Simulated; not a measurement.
# GeH₂ (triplet): one geometry, many settings at distance Ge1–H2 = 2.903 Å

Aim: run GeH₂ (triplet) at one geometry under a spread of methods and options, and see what each costs and gives.

Computed with an electronic-structure code, Gaussian basis. Level: the settings change from run to run.

21 further runs of the same task are left out: 17 that didn't finish, 4 set aside as unsound or not needed.

**1. The system**

The geometry derives from a PBE0/def2-TZVP stationary point (not a proven minimum). One bond is set to the value named and the two fragments are kept rigid. No spin-orbit coupling is included. The filled d shell of Ge may be among the frozen orbitals whatever the setting's name suggests; the logs give the count.

3 atoms, charge 0, spin multiplicity 3.

Atoms are counted from 1 here; the program's logs count them from 0.

Bond lengths: Ge1–H3 1.541 Å.

**2. BCCD/cc-pVDZ**

in.yaml reads:

```yaml
crystal:
  periodic: [false, false, false]
  atoms:
    - {symbol: Ge, position_ang: [0.000000, -0.029979, 0.015933]}
    - {symbol: H, position_ang: [0.000000, 1.420676, -2.498626]}
    - {symbol: H, position_ang: [0.000000, 0.739840, 1.350334]}
basis:
  gaussian: {orbitals: cc-pVDZ, fitting: {mean_field: def2-universal-jkfit}}
magnetization: {spin_polarized: false, initial_magnetization: 2}
hamiltonian: {xc: {name: PBE0}}
correlation: {method: bccd, electrons: valence}
```

Command:

```
> dft run in.yaml --threads 1 --pin off --events-out ev --progress --plain --max-ram 2393MiB
```

Log:

```text
Functional definition: PBE0
  name "PBE0"
  cite "Adamo & Barone, J. Chem. Phys. 110, 6158 (1999) doi:10.1063/1.478522"
  cite "Perdew, Burke & Ernzerhof, Phys. Rev. Lett. 77, 3865 (1996) doi:10.1103/PhysRevLett.77.3865"
  parent pbe
  parameter a = 0.25
  parameter kappa = 0.804
  parameter beta = 0.06672455060314922
  exchange = (1 - a)*pbe_x(kappa = kappa, mu = beta*pi^2/3) + a*exact_x
  correlation = pbe_c(beta = beta)
302 factors; integrals over basis functions are off by at most 6.6e-1 eV
mean field evaluation 1: about -56537.5703 eV, gradient 6.2e0 eV
mean field evaluation 2: about -56537.5702 eV, gradient 6.2e0 eV
mean field evaluation 4: about -56537.9546 eV, gradient 1.3e0 eV
mean field evaluation 8: about -56537.9766 eV, gradient 2.7e-2 eV
mean field evaluation 16: about -56537.8507 eV, gradient 1.1e0 eV
mean field -56537.97657373 eV, -2077.7323162678 hartree, gradient 8.8e-6 eV, S^2 2.000000; 2 other end points of the search recorded, 0 dependent functions left out
mean field evaluation 32: about -56500.6497 eV, gradient 1.1e0 eV
mean field evaluation 64: about -56500.4162 eV, gradient 4.3e-2 eV
9 core orbitals not correlated: weight in the atoms' cores, before any rotation towards them, 1.000 or more for the frozen orbitals, at most 0.000 for the correlated occupied ones
reference -56500.29166810 eV, -2076.3474215296 hartree; 9, 7 occupied and 19, 21 virtual orbitals, 302 factors
second order -2.30797852 eV of doubles, -0.26279569 eV of singles
cycle   1  -2.87252604 eV  change   -3.1e-1 eV  update   5.5e-2
cycle   2  -3.02338524 eV  change   -1.5e-1 eV  update   2.2e-2
cycle   3  -3.04457189 eV  change   -2.1e-2 eV  update   9.9e-3
cycle   4  -3.04784907 eV  change   -3.3e-3 eV  update   6.2e-3
cycle   5  -3.04999645 eV  change   -2.1e-3 eV  update   4.6e-3
cycle   6  -3.05070221 eV  change   -7.1e-4 eV  update   2.8e-3
cycle   7  -3.05166173 eV  change   -9.6e-4 eV  update   1.2e-3
cycle   8  -3.05204028 eV  change   -3.8e-4 eV  update   6.1e-4
cycle   9  -3.05210378 eV  change   -6.4e-5 eV  update   3.7e-4
cycle  10  -3.05236578 eV  change   -2.6e-4 eV  update   2.6e-4
cycle  11  -3.05244384 eV  change   -7.8e-5 eV  update   1.6e-4
cycle  12  -3.05251562 eV  change   -7.2e-5 eV  update   6.0e-5
cycle  13  -3.05249650 eV  change    1.9e-5 eV  update   2.4e-5
cycle  14  -3.05249570 eV  change    8.0e-7 eV  update   1.3e-5
Total energy: -56503.34416380 eV, -2076.4595986775 hartree
```

Run time: 2.1 s. Hardware: 1 thread of Arm Neoverse V1, shared host.

From the report: correlation -3.0525 eV; largest double amplitude 0.07.

**3. CASCI(8,5)/cc-pVDZ**

in.yaml reads:

```yaml
crystal:
  periodic: [false, false, false]
  atoms:
    - {symbol: Ge, position_ang: [0.000000, -0.029979, 0.015933]}
    - {symbol: H, position_ang: [0.000000, 1.420676, -2.498626]}
    - {symbol: H, position_ang: [0.000000, 0.739840, 1.350334]}
basis:
  gaussian: {orbitals: cc-pVDZ}
magnetization: {spin_polarized: false, initial_magnetization: 2}
correlation: {active_space: {window: {electrons: 8, orbitals: 5}, fixed_orbitals: true}}
output: {forces: true}
```

Same command.

Log:

```text
Functional definition: HF
  name "HF"
  cite "Fock, Z. Phys. 61, 126 (1930) doi:10.1007/BF01340294"
  parent pbe
  exchange = exact_x
  correlation = 0
415 factors; integrals over basis functions are off by at most 1.2e-3 eV
mean field evaluation 1: about -56499.2133 eV, gradient 6.6e0 eV
mean field evaluation 2: about -56499.2148 eV, gradient 6.6e0 eV
mean field evaluation 4: about -56500.5079 eV, gradient 1.6e0 eV
mean field evaluation 8: about -56500.5437 eV, gradient 5.5e-4 eV
mean field evaluation 16: about -56500.3202 eV, gradient 7.3e-6 eV
mean field evaluation 32: about -56500.5428 eV, gradient 1.4e-1 eV
mean field -56500.54374110 eV, -2076.3566850415 hartree, gradient 1.7e-6 eV, S^2 2.000000; 6 other end points of the search recorded, 0 dependent functions left out
reference -56500.54374110 eV, -2076.3566850415 hartree; 18, 16 occupied and 19, 21 virtual orbitals, 415 factors
state -56500.54374522 eV, -2076.3566851929 hartree
the calculation of the forces begins
Total energy: -56500.54374522 eV, -2076.3566851929 hartree
Atom 0 at     0.000000    -0.029979     0.015933 Å, force    -0.000000    -0.512056    -0.654468 eV/Å
Atom 1 at     0.000000     1.420676    -2.498626 Å, force     0.000000     0.053230    -0.037332 eV/Å
Atom 2 at     0.000000     0.739840     1.350334 Å, force    -0.000000     0.458826     0.691800 eV/Å
Dipole moment:    -0.000000     0.030287     0.024481 e Å
```

It took 0.93 s on 1 thread of Arm Neoverse V1, shared host.

From the report: 12 determinants; active occupations 2.00, 2.00, 2.00, 1.00, 1.00. With so small a space the active step adds no correlation: the energy is the mean field's.

**4. CCSD on UHF/STO-3G**

in.yaml reads:

```yaml
crystal:
  periodic: [false, false, false]
  atoms:
    - {symbol: Ge, position_ang: [0.000000, -0.029979, 0.015933]}
    - {symbol: H, position_ang: [0.000000, 1.420676, -2.498626]}
    - {symbol: H, position_ang: [0.000000, 0.739840, 1.350334]}
basis:
  gaussian: {orbitals: STO-3G}
magnetization: {spin_polarized: true, initial_magnetization: 2}
correlation: {method: ccsd, electrons: all}
```

The command is unchanged.

Log:

```text
Functional definition: HF
  name "HF"
  cite "Fock, Z. Phys. 61, 126 (1930) doi:10.1007/BF01340294"
  parent pbe
  exchange = exact_x
  correlation = 0
195 factors; integrals over basis functions are off by at most 1.8e-5 eV
mean field evaluation 1: about -55855.2620 eV, gradient 6.5e0 eV
mean field evaluation 2: about -55855.2668 eV, gradient 6.5e0 eV
mean field evaluation 4: about -55856.5812 eV, gradient 5.9e-1 eV
mean field evaluation 8: about -55856.5914 eV, gradient 9.7e-3 eV
mean field evaluation 16: about -55856.5832 eV, gradient 2.9e-1 eV
mean field evaluation 32: about -55856.3897 eV, gradient 1.4e0 eV
mean field evaluation 64: about -55856.4433 eV, gradient 4.6e-2 eV
mean field evaluation 96: about -55853.6037 eV, gradient 9.4e-1 eV
mean field evaluation 128: about -55853.3404 eV, gradient 4.9e-4 eV
mean field evaluation 160: about -55853.5841 eV, gradient 1.1e-3 eV
mean field evaluation 192: about -55855.6155 eV, gradient 2.0e-3 eV
mean field evaluation 224: about -55853.3421 eV, gradient 1.5e-2 eV
mean field -55856.59136464 eV, -2052.6918716932 hartree, gradient 2.0e-6 eV, S^2 2.043448; 14 other end points of the search recorded, 0 dependent functions left out
determinant -55856.59136464 eV, -2052.6918716932 hartree, with singles and doubles -55857.48393181 eV, -2052.7246729315 hartree
determinant -55856.44328296 eV, -2052.6864297916 hartree, with singles and doubles -55857.34241738 eV, -2052.7194723723 hartree
determinant -55855.61546137 eV, -2052.6560079095 hartree, with singles and doubles -55856.22844311 eV, -2052.6785345730 hartree
determinant -55853.58405443 eV, -2052.5813550811 hartree, with singles and doubles -55854.87953271 eV, -2052.6289630298 hartree
determinant -55853.49731415 eV, -2052.5781674349 hartree, with singles and doubles -55854.98043036 eV, -2052.6326709503 hartree
determinant -55853.34044869 eV, -2052.5724027356 hartree, with singles and doubles -55855.23888978 eV, -2052.6421691587 hartree
determinant -55856.59136464 eV, -2052.6918716932 hartree, with singles and doubles -55857.49289570 eV, -2052.7250023486 hartree
determinant -55856.44328296 eV, -2052.6864297916 hartree, with singles and doubles -55857.34249005 eV, -2052.7194750428 hartree
reference -55856.59136464 eV, -2052.6918716932 hartree; 18, 16 occupied and 2, 4 virtual orbitals, 195 factors
second order -0.54332639 eV of doubles, -0.00000000 eV of singles
cycle   1  -0.90153178 eV  change   -7.3e-7 eV  update   4.0e-6
Total energy: -55857.49289643 eV, -2052.7250023752 hartree
```

It took 1.7 s on 1 thread of Arm Neoverse V1, shared host.

From the report: ⟨S²⟩ of the determinant 2.043 (pure triplet: 2.00); correlation -0.9015 eV; T1 0.008; largest double amplitude 0.10.

**5. NEVPT4(SD)(2,4)/STO-3G**

in.yaml reads:

```yaml
crystal:
  periodic: [false, false, false]
  atoms:
    - {symbol: Ge, position_ang: [0.000000, -0.029979, 0.015933]}
    - {symbol: H, position_ang: [0.000000, 1.420676, -2.498626]}
    - {symbol: H, position_ang: [0.000000, 0.739840, 1.350334]}
basis:
  gaussian: {orbitals: STO-3G, point_charges: [{charge: 0.50, position_ang: [4.607, 0.786, 0.327]}]}
magnetization: {spin_polarized: false, initial_magnetization: 2}
correlation: {method: fic_nevpt4_sd, electrons: all, active_space: {window: {electrons: 2, orbitals: 4}}}
```

Launched as before.

Log:

```text
Functional definition: HF
  name "HF"
  cite "Fock, Z. Phys. 61, 126 (1930) doi:10.1007/BF01340294"
  parent pbe
  exchange = exact_x
  correlation = 0
195 factors; integrals over basis functions are off by at most 1.8e-5 eV
mean field evaluation 1: about -55855.2674 eV, gradient 6.3e0 eV
mean field evaluation 2: about -55855.2718 eV, gradient 6.3e0 eV
mean field evaluation 4: about -55856.5519 eV, gradient 8.6e-1 eV
mean field evaluation 8: about -55856.5624 eV, gradient 8.3e-3 eV
mean field evaluation 16: about -55856.4640 eV, gradient 3.4e-1 eV
mean field -55856.56244287 eV, -2052.6908088375 hartree, gradient 6.8e-7 eV, S^2 2.000000; 4 other end points of the search recorded, 0 dependent functions left out
reference -55856.56244287 eV, -2052.6908088375 hartree; 18, 16 occupied and 2, 4 virtual orbitals, 195 factors
state -55856.56244288 eV, -2052.6908088378 hartree
state -55856.56244288 eV, -2052.6908088378 hartree; corrected -55857.35613610 eV, -2052.7199765259 hartree
Total energy: -55857.35613610 eV, -2052.7199765259 hartree
```

Run time: 0.27 s. Hardware: 1 thread of Arm Neoverse V1, shared host.

From the report: 16 determinants; active occupations 1.00, 1.00, 0.00, 0.00.

**6. CCSDT on ROHF/6-31G**

in.yaml reads:

```yaml
crystal:
  periodic: [false, false, false]
  atoms:
    - {symbol: Ge, position_ang: [0.000000, -0.029979, 0.015933]}
    - {symbol: H, position_ang: [0.000000, 1.420676, -2.498626]}
    - {symbol: H, position_ang: [0.000000, 0.739840, 1.350334]}
basis:
  gaussian: {orbitals: 6-31G, fitting: {mean_field: def2-universal-jkfit}, point_charges: [{charge: 0.50, position_ang: [4.588, -0.254, 0.394]}]}
magnetization: {spin_polarized: false, initial_magnetization: 2}
correlation: {method: ccsdt, electrons: outside_noble_gas}
```

The command is unchanged.

Log:

```text
Functional definition: HF
  name "HF"
  cite "Fock, Z. Phys. 61, 126 (1930) doi:10.1007/BF01340294"
  parent pbe
  exchange = exact_x
  correlation = 0
302 factors; integrals over basis functions are off by at most 1.8e-1 eV
mean field evaluation 1: about -56490.8844 eV, gradient 6.2e0 eV
mean field evaluation 2: about -56491.8902 eV, gradient 3.5e0 eV
mean field evaluation 4: about -56492.1506 eV, gradient 3.8e-1 eV
mean field evaluation 8: about -56490.8842 eV, gradient 6.2e0 eV
mean field evaluation 16: about -56491.9621 eV, gradient 1.3e0 eV
mean field evaluation 32: about -56491.7814 eV, gradient 1.0e-2 eV
mean field evaluation 64: about -56488.4199 eV, gradient 5.2e-4 eV
mean field -56492.15214122 eV, -2076.0482994339 hartree, gradient 3.8e-6 eV, S^2 2.000000; 5 other end points of the search recorded, 0 dependent functions left out
mean field evaluation 96: about -56491.5142 eV, gradient 3.2e0 eV
determinant -56492.15214122 eV, -2076.0482994339 hartree, with singles and doubles -56493.42443388 eV, -2076.0950553265 hartree
determinant -56491.78140562 eV, -2076.0346751519 hartree, with singles and doubles -56493.03507235 eV, -2076.0807465545 hartree
determinant -56492.15214122 eV, -2076.0482994339 hartree, with singles and doubles -56493.44576281 eV, -2076.0958391504 hartree
determinant -56491.78140562 eV, -2076.0346751519 hartree, with singles and doubles -56493.04502741 eV, -2076.0811123961 hartree
14 core orbitals not correlated: weight in the atoms' cores, before any rotation towards them, 0.999 or more for the frozen orbitals, at most 0.001 for the correlated occupied ones
reference -56492.15214122 eV, -2076.0482994339 hartree; 4, 2 occupied and 15, 17 virtual orbitals, 302 factors
second order -0.86063807 eV of doubles, -0.01861014 eV of singles
cycle   1  -1.12441617 eV  change   -2.4e-1 eV  update   5.1e-2
cycle   2  -1.27988142 eV  change   -1.6e-1 eV  update   2.5e-2
cycle   3  -1.28721961 eV  change   -7.3e-3 eV  update   1.0e-2
cycle   4  -1.29499525 eV  change   -7.8e-3 eV  update   7.9e-3
cycle   5  -1.30150649 eV  change   -6.5e-3 eV  update   6.0e-3
cycle   6  -1.30529676 eV  change   -3.8e-3 eV  update   4.0e-3
cycle   7  -1.31127023 eV  change   -6.0e-3 eV  update   2.8e-3
cycle   8  -1.31276665 eV  change   -1.5e-3 eV  update   1.8e-3
cycle   9  -1.31367048 eV  change   -9.0e-4 eV  update   1.2e-3
cycle  10  -1.31499608 eV  change   -1.3e-3 eV  update   8.2e-4
cycle  11  -1.31543563 eV  change   -4.4e-4 eV  update   5.2e-4
cycle  12  -1.31543323 eV  change    2.4e-6 eV  update   3.3e-4
cycle  13  -1.31534144 eV  change    9.2e-5 eV  update   1.8e-4
cycle  14  -1.31546796 eV  change   -1.3e-4 eV  update   8.8e-5
cycle  15  -1.31549349 eV  change   -2.6e-5 eV  update   4.6e-5
cycle  16  -1.31548428 eV  change    9.2e-6 eV  update   3.5e-5
cycle  17  -1.31546459 eV  change    2.0e-5 eV  update   3.1e-5
cycle  18  -1.31545872 eV  change    5.9e-6 eV  update   2.6e-5
cycle  19  -1.31547852 eV  change   -2.0e-5 eV  update   1.9e-5
cycle  20  -1.31549120 eV  change   -1.3e-5 eV  update   1.0e-5
cycle  21  -1.31548986 eV  change    1.3e-6 eV  update   6.0e-6
cycle  22  -1.31548709 eV  change    2.8e-6 eV  update   4.0e-6
cycle  23  -1.31548493 eV  change    2.2e-6 eV  update   2.8e-6
cycle  24  -1.31548381 eV  change    1.1e-6 eV  update   2.3e-6
cycle  25  -1.31548193 eV  change    1.9e-6 eV  update   1.7e-6
cycle  26  -1.31547962 eV  change    2.3e-6 eV  update   1.2e-6
cycle  27  -1.31547841 eV  change    1.2e-6 eV  update   8.2e-7
cycle  28  -1.31547813 eV  change    2.8e-7 eV  update   5.6e-7
Total energy: -56493.46761935 eV, -2076.0966423635 hartree
```

It took 1.9 s on 1 thread of Arm Neoverse V1, shared host.

From the report: correlation -1.3155 eV; T1 0.036; largest double amplitude 0.11.

**7. BCCD on UHF/cc-pVDZ**

in.yaml reads:

```yaml
crystal:
  periodic: [false, false, false]
  atoms:
    - {symbol: Ge, position_ang: [0.000000, -0.029979, 0.015933]}
    - {symbol: H, position_ang: [0.000000, 1.420676, -2.498626]}
    - {symbol: H, position_ang: [0.000000, 0.739840, 1.350334]}
basis:
  gaussian: {orbitals: cc-pVDZ}
magnetization: {spin_polarized: true, initial_magnetization: 2}
hamiltonian: {pseudopotentials: {relativity: none}}
correlation: {method: bccd, electrons: all}
```

Launched as before.

Log:

```text
Functional definition: HF
  name "HF"
  cite "Fock, Z. Phys. 61, 126 (1930) doi:10.1007/BF01340294"
  parent pbe
  exchange = exact_x
  correlation = 0
415 factors; integrals over basis functions are off by at most 1.2e-3 eV
mean field evaluation 1: about -56499.3029 eV, gradient 6.4e0 eV
mean field evaluation 2: about -56499.3046 eV, gradient 6.4e0 eV
mean field evaluation 4: about -56500.5812 eV, gradient 1.6e0 eV
mean field evaluation 8: about -56500.6713 eV, gradient 1.2e-3 eV
mean field evaluation 16: about -56500.5796 eV, gradient 1.6e0 eV
mean field evaluation 32: about -56500.4185 eV, gradient 8.9e-3 eV
mean field evaluation 64: about -56498.1584 eV, gradient 8.3e0 eV
mean field evaluation 96: about -56500.3146 eV, gradient 2.2e0 eV
mean field evaluation 128: about -56498.3627 eV, gradient 1.1e-2 eV
mean field evaluation 160: about -56496.7323 eV, gradient 3.4e0 eV
mean field evaluation 192: about -56498.0070 eV, gradient 1.1e-3 eV
mean field evaluation 224: about -56497.0268 eV, gradient 1.3e-3 eV
mean field evaluation 256: about -56499.6233 eV, gradient 4.0e-1 eV
mean field evaluation 288: about -56498.1853 eV, gradient 5.0e-1 eV
mean field evaluation 320: about -56498.5174 eV, gradient 2.7e-4 eV
mean field -56500.67108398 eV, -2076.3613648060 hartree, gradient 2.8e-6 eV, S^2 2.076550; 15 other end points of the search recorded, 0 dependent functions left out
determinant -56500.67108398 eV, -2076.3613648060 hartree, with singles and doubles -56503.57142943 eV, -2076.4679505351 hartree
determinant -56500.41735912 eV, -2076.3520405893 hartree, with singles and doubles -56503.34080024 eV, -2076.4594750687 hartree
determinant -56499.62938623 eV, -2076.3230831198 hartree, with singles and doubles -56502.13013886 eV, -2076.4149840839 hartree
determinant -56498.51737773 eV, -2076.2822175612 hartree, with singles and doubles -56503.05571341 eV, -2076.4489983210 hartree
determinant -56498.36271126 eV, -2076.2765336731 hartree, with singles and doubles -56501.13026536 eV, -2076.3782394103 hartree
determinant -56498.17090362 eV, -2076.2694848724 hartree, with singles and doubles -56500.88903478 eV, -2076.3693743499 hartree
determinant -56498.00700957 eV, -2076.2634618772 hartree, with singles and doubles -56500.90205712 eV, -2076.3698529121 hartree
determinant -56500.67108398 eV, -2076.3613648060 hartree, with singles and doubles -56503.57496253 eV, -2076.4680803742 hartree
determinant -56500.41735912 eV, -2076.3520405893 hartree, with singles and doubles -56503.34065061 eV, -2076.4594695700 hartree
determinant -56498.51737773 eV, -2076.2822175612 hartree, with singles and doubles -56503.46703987 eV, -2076.4641142895 hartree
reference -56500.67108398 eV, -2076.3613648060 hartree; 18, 16 occupied and 19, 21 virtual orbitals, 415 factors
second order -2.31394548 eV of doubles, -0.00000000 eV of singles
cycle   1  -2.90321919 eV  change    6.6e-4 eV  update   5.9e-3
cycle   2  -2.89869748 eV  change    4.5e-3 eV  update   2.9e-3
cycle   3  -2.89843957 eV  change    2.6e-4 eV  update   1.6e-3
cycle   4  -2.89894537 eV  change   -5.1e-4 eV  update   8.8e-4
cycle   5  -2.89914349 eV  change   -2.0e-4 eV  update   5.1e-4
cycle   6  -2.89900603 eV  change    1.4e-4 eV  update   2.7e-4
cycle   7  -2.89907370 eV  change   -6.8e-5 eV  update   1.3e-4
cycle   8  -2.89902327 eV  change    5.0e-5 eV  update   7.0e-5
cycle   9  -2.89900257 eV  change    2.1e-5 eV  update   4.1e-5
cycle  10  -2.89899008 eV  change    1.2e-5 eV  update   2.7e-5
cycle  11  -2.89897965 eV  change    1.0e-5 eV  update   1.9e-5
Total energy: -56503.57006364 eV, -2076.4679003433 hartree
```

Run time: 18 s. Hardware: 1 thread of Arm Neoverse V1, shared host.

From the report: ⟨S²⟩ of the determinant 2.077 (pure triplet: 2.00); correlation -2.8990 eV; largest double amplitude 0.07.

**8. All runs side by side**

Where basis and cores are those of an earlier FCI/cc-pVDZ run (-56502.9737 eV), and the state is the same kind, the miss against it is given.

```tsv
level	correlated	functions	energy (eV)	from FCI (meV)	time
BCCD/cc-pVDZ (on PBE0 orbitals)	valence	37	-56503.3442		2.1 s
CASCI(8,5)/cc-pVDZ		37	-56500.5437	2429.9	0.93 s
CCSD on UHF/STO-3G	all	20	-55857.4929		1.7 s
NEVPT4(SD)(2,4)/STO-3G (beside a point charge)	all	20	-55857.3561		0.27 s
CCSDT on ROHF/6-31G (beside a point charge)	outside noble gas	33	-56493.4676		1.9 s
BCCD on UHF/cc-pVDZ	all	37	-56503.5701		18 s
```

**9. Outcome**

```
quantity                                                   value
    runs                                                       6
quickest  NEVPT4(SD)(2,4)/STO-3G (beside a point charge), 0.27 s
 slowest                               BCCD on UHF/cc-pVDZ, 18 s
```

Total energies in different bases, with other cores or another treatment of relativity can't be set against each other. BCCD on UHF/cc-pVDZ took 67 times as long as NEVPT4(SD)(2,4)/STO-3G (beside a point charge); the jobs differ in more than the method. Hartree-Fock, CASSCF and CASCI lack dynamic correlation by design.
